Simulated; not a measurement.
# The germanium atom (triplet): density functionals in 6-31G, part 2 of 2

Gaussian basis; 6-31G, all electrons in the functionals, frozen cores in the correlation of double hybrids and RPA. Earlier steps stand in the parts before.

**11. r2SCAN0 (unrestricted)**

in.yaml reads:

```yaml
crystal:
  periodic: [false, false, false]
  atoms:
    - {symbol: Ge, position_ang: [0.000000, 0.000000, 0.000000]}
basis:
  gaussian: {orbitals: 6-31G}
magnetization: {spin_polarized: true, initial_magnetization: 2}
hamiltonian: {xc: {name: r2SCAN0}}
```

Run with:

```bash
dft run in.yaml --threads 1 --pin off --events-out ev --progress --plain --max-ram 2393MiB
```

Output, shortened:

```text
Functional definition: r2SCAN0
  name "r2SCAN0"
  cite "Bursch, Neugebauer, Ehlert & Grimme, J. Chem. Phys. 156, 134105 (2022) doi:10.1063/5.0086040"
  cite "Furness, Kaplan, Ning, Perdew & Sun, J. Phys. Chem. Lett. 11, 8208 (2020) doi:10.1021/acs.jpclett.0c02405"
  cite "Furness, Kaplan, Ning, Perdew & Sun, J. Phys. Chem. Lett. 11, 9248 (2020) doi:10.1021/acs.jpclett.0c03077"
  parent r2scan
[...]
195 factors; integrals over basis functions are off by at most 3.7e-4 eV
[...]
mean field -56505.44157759 eV, -2076.5366772124 hartree, gradient 1.7e-5 eV, S^2 2.000206; 0 other end points of the search recorded, 0 dependent functions left out
reference -56505.44158585 eV, -2076.5366775162 hartree; 17, 15 occupied and 12, 14 virtual orbitals, 195 factors
Total energy: -56505.44158585 eV, -2076.5366775162 hartree
```

Wall time 0.72 s (1 thread of Intel Xeon 6975P-C, shared host).

From the report: ⟨S²⟩ of the determinant 2.000 (pure triplet: 2.00).

**12. BHLYP (unrestricted)**

in.yaml, as its differences from that of step 11:

```diff
@@ -7,2 +7,2 @@
 magnetization: {spin_polarized: true, initial_magnetization: 2}
-hamiltonian: {xc: {name: r2SCAN0}}
+hamiltonian: {xc: {name: BHLYP}}
```

Same command.

Output:

```text
Functional definition: BHLYP
  name "BHLYP"
  cite "Becke, J. Chem. Phys. 98, 1372 (1993) doi:10.1063/1.464304"
  cite "Becke, Phys. Rev. A 38, 3098 (1988) doi:10.1103/PhysRevA.38.3098"
  cite "Lee, Yang & Parr, Phys. Rev. B 37, 785 (1988) doi:10.1103/PhysRevB.37.785"
  parameter a = 0.5
  exchange = (1 - a)*b88_x + a*exact_x
  correlation = lyp_c
195 factors; integrals over basis functions are off by at most 3.7e-4 eV
mean field evaluation 1: about -56506.1601 eV, gradient 1.9e0 eV
mean field evaluation 2: about -56506.1851 eV, gradient 3.3e-1 eV
mean field evaluation 4: about -56506.1871 eV, gradient 1.3e-1 eV
mean field evaluation 8: about -56506.1871 eV, gradient 3.0e-4 eV
mean field -56506.18710548 eV, -2076.5640748572 hartree, gradient 1.9e-5 eV, S^2 2.000107; 0 other end points of the search recorded, 0 dependent functions left out
reference -56506.18719953 eV, -2076.5640783134 hartree; 17, 15 occupied and 12, 14 virtual orbitals, 195 factors
Total energy: -56506.18719953 eV, -2076.5640783134 hartree
```

It took 0.45 s on 1 thread of Intel Xeon 6975P-C, shared host.

From the report: ⟨S²⟩ of the determinant 2.000 (pure triplet: 2.00).

**13. CAM-B3LYP (unrestricted)**

in.yaml, as its differences from that of step 12:

```diff
@@ -7,2 +7,2 @@
 magnetization: {spin_polarized: true, initial_magnetization: 2}
-hamiltonian: {xc: {name: BHLYP}}
+hamiltonian: {xc: {name: CAM-B3LYP}}
```

Same command.

Output, shortened:

```text
Functional definition: CAM-B3LYP
  name "CAM-B3LYP"
  cite "Yanai, Tew & Handy, Chem. Phys. Lett. 393, 51 (2004) doi:10.1016/j.cplett.2004.06.011"
  cite "Iikura, Tsuneda, Yanai & Hirao, J. Chem. Phys. 115, 3540 (2001) doi:10.1063/1.1383587"
  cite "Becke, Phys. Rev. A 38, 3098 (1988) doi:10.1103/PhysRevA.38.3098"
  cite "Lee, Yang & Parr, Phys. Rev. B 37, 785 (1988) doi:10.1103/PhysRevB.37.785"
  cite "Vosko, Wilk & Nusair, Can. J. Phys. 58, 1200 (1980) doi:10.1139/p80-159"
[...]
  # Exact exchange under (alpha + beta erf(omega r))/r, Becke's under what is left of 1/r.
[...]
195 factors; integrals over basis functions are off by at most 3.7e-4 eV
55 factors; integrals over basis functions are off by at most 1.2e-4 eV
[...]
mean field -56509.59011435 eV, -2076.6891331265 hartree, gradient 2.6e-5 eV, S^2 2.000160; 0 other end points of the search recorded, 0 dependent functions left out
reference -56509.59018144 eV, -2076.6891355920 hartree; 17, 15 occupied and 12, 14 virtual orbitals, 195 factors
Total energy: -56509.59018144 eV, -2076.6891355920 hartree
```

Run time: 0.6 s. Hardware: 1 thread of Intel Xeon 6975P-C, shared host.

From the report: ⟨S²⟩ of the determinant 2.000 (pure triplet: 2.00).

**14. wB97X-V (unrestricted)**

in.yaml, as its differences from that of step 13:

```diff
@@ -7,2 +7,2 @@
 magnetization: {spin_polarized: true, initial_magnetization: 2}
-hamiltonian: {xc: {name: CAM-B3LYP}}
+hamiltonian: {xc: {name: wB97X-V}}
```

Same command.

Output, shortened:

```text
Functional definition: wB97X-V
  name "wB97X-V"
  cite "Mardirossian & Head-Gordon, Phys. Chem. Chem. Phys. 16, 9904 (2014) doi:10.1039/C3CP54374A"
  cite "Becke, J. Chem. Phys. 107, 8554 (1997) doi:10.1063/1.475007"
  cite "Vydrov & Van Voorhis, J. Chem. Phys. 133, 244103 (2010) doi:10.1063/1.3521275"
[...]
      + integral(e_c_pw_opposite_spin*poly(b97_u_opposite, cos0, cos1)) + vv10(b, c)
195 factors; integrals over basis functions are off by at most 3.7e-4 eV
55 factors; integrals over basis functions are off by at most 4.8e-5 eV
[...]
mean field -56500.96598110 eV, -2076.3722020752 hartree, gradient 8.3e-5 eV, S^2 2.000172; 0 other end points of the search recorded, 0 dependent functions left out
reference -56500.96598227 eV, -2076.3722021182 hartree; 17, 15 occupied and 12, 14 virtual orbitals, 195 factors
Total energy: -56500.96598227 eV, -2076.3722021182 hartree
```

It took 1.3 s on 1 thread of Intel Xeon 6975P-C, shared host.

From the report: ⟨S²⟩ of the determinant 2.000 (pure triplet: 2.00).

**15. wB97M-V (unrestricted)**

in.yaml, as its differences from that of step 14:

```diff
@@ -7,2 +7,3 @@
 magnetization: {spin_polarized: true, initial_magnetization: 2}
-hamiltonian: {xc: {name: wB97X-V}}
+hamiltonian: {xc: {name: wB97M-V}}
+output: {orbitals: {seedname: orbitals}}
```

The command is unchanged.

Output, shortened:

```text
Functional definition: wB97M-V
  name "wB97M-V"
  cite "Mardirossian & Head-Gordon, J. Chem. Phys. 144, 214110 (2016) doi:10.1063/1.4952647"
  cite "Becke, J. Chem. Phys. 107, 8554 (1997) doi:10.1063/1.475007"
  cite "Vydrov & Van Voorhis, J. Chem. Phys. 133, 244103 (2010) doi:10.1063/1.3521275"
  # Of w^i u^j: cxij and so on, Table III.
[...]
  gx(w, u) = 1 - cx + cx01*u + cx10*w
  gss(w, u) = css00 + css04*u^4 + css10*w + css20*w^2 + css43*w^4*u^3
  gos(w, u) = cos00 + cos10*w + (cos20 + cos21*u)*w^2 + (cos60 + cos61*u)*w^6
[...]
      + integral(e_c_pw_mod_opposite_spin*gos(b97_w_opposite, b97_u_opposite)) + vv10(b, c)
195 factors; integrals over basis functions are off by at most 3.7e-4 eV
55 factors; integrals over basis functions are off by at most 4.8e-5 eV
[...]
mean field -56503.37845649 eV, -2076.4608589105 hartree, gradient 3.9e-5 eV, S^2 2.000124; 0 other end points of the search recorded, 0 dependent functions left out
reference -56503.37848096 eV, -2076.4608598099 hartree; 17, 15 occupied and 12, 14 virtual orbitals, 195 factors
Total energy: -56503.37848096 eV, -2076.4608598099 hartree
```

It took 1.6 s on 1 thread of Intel Xeon 6975P-C, shared host.

From the report: ⟨S²⟩ of the determinant 2.000 (pure triplet: 2.00).

**16. HSE06 (unrestricted)**

in.yaml, as its differences from that of step 15:

```diff
@@ -7,3 +7,2 @@
 magnetization: {spin_polarized: true, initial_magnetization: 2}
-hamiltonian: {xc: {name: wB97M-V}}
-output: {orbitals: {seedname: orbitals}}
+hamiltonian: {xc: {name: HSE06}}
```

The command is unchanged.

Output, shortened:

```text
Functional definition: HSE06
  name "HSE06"
  cite "Heyd, Scuseria & Ernzerhof, J. Chem. Phys. 118, 8207 (2003) doi:10.1063/1.1564060"
  cite "Krukau, Vydrov, Izmaylov & Scuseria, J. Chem. Phys. 125, 224106 (2006) doi:10.1063/1.2404663"
  cite "Heyd & Scuseria, J. Chem. Phys. 120, 7274 (2004) doi:10.1063/1.1668634"
  cite "Ernzerhof & Perdew, J. Chem. Phys. 109, 3313 (1998) doi:10.1063/1.476928"
  cite "Perdew, Burke & Ernzerhof, Phys. Rev. Lett. 77, 3865 (1996) doi:10.1103/PhysRevLett.77.3865"
  parent pbe
[...]
  # The whole range is PBE's own exchange, as in plane waves. The composition of these papers is wPBEh.
[...]
195 factors; integrals over basis functions are off by at most 3.7e-4 eV
26 factors; integrals over basis functions are off by at most 1.1e-6 eV
[...]
mean field -56499.31429273 eV, -2076.3115036471 hartree, gradient 1.5e-5 eV, S^2 2.000172; 1 other end points of the search recorded, 0 dependent functions left out
reference -56499.31431761 eV, -2076.3115045614 hartree; 17, 15 occupied and 12, 14 virtual orbitals, 195 factors
Total energy: -56499.31431761 eV, -2076.3115045614 hartree
```

Run time: 0.94 s. Hardware: 1 thread of Intel Xeon 6975P-C, shared host.

From the report: ⟨S²⟩ of the determinant 2.000 (pure triplet: 2.00).

**17. B2PLYP (unrestricted)**

in.yaml, as its differences from that of step 16:

```diff
@@ -7,2 +7,3 @@
 magnetization: {spin_polarized: true, initial_magnetization: 2}
-hamiltonian: {xc: {name: HSE06}}
+hamiltonian: {xc: {name: B2PLYP}}
+correlation: {electrons: outside_noble_gas}
```

Launched as before.

Output, shortened:

```text
Functional definition: B2PLYP
  name "B2PLYP"
  cite "Grimme, J. Chem. Phys. 124, 034108 (2006) doi:10.1063/1.2148954"
  cite "Becke, Phys. Rev. A 38, 3098 (1988) doi:10.1103/PhysRevA.38.3098"
  cite "Lee, Yang & Parr, Phys. Rev. B 37, 785 (1988) doi:10.1103/PhysRevB.37.785"
[...]
195 factors; integrals over basis functions are off by at most 3.7e-4 eV
[...]
mean field -56494.94734399 eV, -2076.1510212411 hartree, gradient 2.5e-6 eV, S^2 2.000147; 0 other end points of the search recorded, 0 dependent functions left out
14 core orbitals not correlated: weight in the atoms' cores, before any rotation towards them, 1.000 or more for the frozen orbitals, at most 0.000 for the correlated occupied ones
reference -56494.94743211 eV, -2076.1510244793 hartree; 3, 1 occupied and 12, 14 virtual orbitals, 195 factors
second order -0.57158095 eV of doubles, -0.00000000 eV of singles
Total energy: -56495.10175897 eV, -2076.1566958867 hartree
```

Run time: 0.54 s. Hardware: 1 thread of Intel Xeon 6975P-C, shared host.

From the report: ⟨S²⟩ of the determinant 2.000 (pure triplet: 2.00).

**18. PBE-QIDH (unrestricted)**

in.yaml, as its differences from that of step 17:

```diff
@@ -7,3 +7,3 @@
 magnetization: {spin_polarized: true, initial_magnetization: 2}
-hamiltonian: {xc: {name: B2PLYP}}
+hamiltonian: {xc: {name: PBE-QIDH}}
 correlation: {electrons: outside_noble_gas}
```

Same command.

Output, shortened:

```text
Functional definition: PBE-QIDH
  name "PBE-QIDH"
  cite "Brémond, Sancho-García, Pérez-Jiménez & Adamo, J. Chem. Phys. 141, 031101 (2014) doi:10.1063/1.4890314"
  cite "Perdew, Burke & Ernzerhof, Phys. Rev. Lett. 77, 3865 (1996) doi:10.1103/PhysRevLett.77.3865"
[...]
195 factors; integrals over basis functions are off by at most 3.7e-4 eV
[...]
mean field -56488.60485989 eV, -2075.9179392493 hartree, gradient 5.4e-7 eV, S^2 2.000276; 0 other end points of the search recorded, 0 dependent functions left out
14 core orbitals not correlated: weight in the atoms' cores, before any rotation towards them, 1.000 or more for the frozen orbitals, at most 0.000 for the correlated occupied ones
reference -56488.60486749 eV, -2075.9179395287 hartree; 3, 1 occupied and 12, 14 virtual orbitals, 195 factors
second order -0.52002507 eV of doubles, -0.00000000 eV of singles
Total energy: -56488.77820918 eV, -2075.9243097183 hartree
```

It took 0.48 s on 1 thread of Intel Xeon 6975P-C, shared host.

From the report: ⟨S²⟩ of the determinant 2.000 (pure triplet: 2.00).

**19. RPA-PBE**

in.yaml reads:

```yaml
crystal:
  periodic: [false, false, false]
  atoms:
    - {symbol: Ge, position_ang: [0.000000, 0.000000, 0.000000]}
basis:
  gaussian: {orbitals: 6-31G}
magnetization: {spin_polarized: true, initial_magnetization: 2}
hamiltonian: {xc: {name: PBE}}
correlation: {method: rpa, electrons: outside_noble_gas}
```

The command is unchanged.

Output, shortened:

```text
Functional definition: PBE
  name "PBE"
  cite "Perdew, Burke & Ernzerhof, Phys. Rev. Lett. 77, 3865 (1996) doi:10.1103/PhysRevLett.77.3865"
  parent pbe
[...]
195 factors; integrals over basis functions are off by at most 3.7e-4 eV
[...]
mean field -56497.60671253 eV, -2076.2487512324 hartree, gradient 1.0e-6 eV, S^2 2.000161; 5 other end points of the search recorded, 0 dependent functions left out
14 core orbitals not correlated: weight in the atoms' cores, before any rotation towards them, 1.000 or more for the frozen orbitals, at most 0.000 for the correlated occupied ones
reference -56463.16385897 eV, -2074.9829997099 hartree; 3, 1 occupied and 12, 14 virtual orbitals, 195 factors
Total energy: -56464.78421188 eV, -2075.0425465811 hartree
```

Run time: 0.97 s. Hardware: 1 thread of Intel Xeon 6975P-C, shared host.

From the report: ⟨S²⟩ of the determinant 2.000 (pure triplet: 2.00).

**20. Side by side**

| functional | energy (eV) | ⟨S²⟩ | time |
| --- | --- | --- | --- |
| SPW92 | -56419.8229 | 2.000 | 0.48 s |
| PBE | -56497.6067 | 2.000 | 0.66 s |
| BLYP | -56507.8789 | 2.000 | 0.6 s |
| revPBE | -56501.9723 | 2.000 | 0.6 s |
| r2SCAN | -56505.6198 | 2.000 | 1.7 s |
| B97M-V | -56495.3806 | 2.000 | 2.2 s |
| PBE0 | -56499.2811 | 2.000 | 0.42 s |
| B3LYP | -56507.6255 | 2.000 | 0.6 s |
| r2SCANh | -56505.5474 | 2.000 | 1.2 s |
| r2SCAN0 | -56505.4416 | 2.000 | 0.72 s |
| BHLYP | -56506.1872 | 2.000 | 0.45 s |
| CAM-B3LYP | -56509.5902 | 2.000 | 0.6 s |
| wB97X-V | -56500.9660 | 2.000 | 1.3 s |
| wB97M-V | -56503.3785 | 2.000 | 1.6 s |
| HSE06 | -56499.3143 | 2.000 | 0.94 s |
| B2PLYP | -56495.1018 | 2.000 | 0.54 s |
| PBE-QIDH | -56488.7782 | 2.000 | 0.48 s |
| RPA-PBE | -56464.7842 | 2.000 | 0.97 s |

Orbital levels of the runs that wrote orbitals: PBE HOMO -4.28, LUMO -4.17 eV; PBE0 HOMO -5.29, LUMO -3.29 eV; wB97M-V HOMO -7.09, LUMO -1.11 eV.

**21. Summary of results**

The summary covers parts 1 to 2.

| quantity | value |
| --- | --- |
| spread of total energies | 89.8 eV |
| quickest, slowest | PBE0 0.42 s, B97M-V 2.2 s |

**Reading.** Total energies of different functionals can't be ranked; only differences within one functional count. These atomic energies are the zero for atomisation energies at the same level.
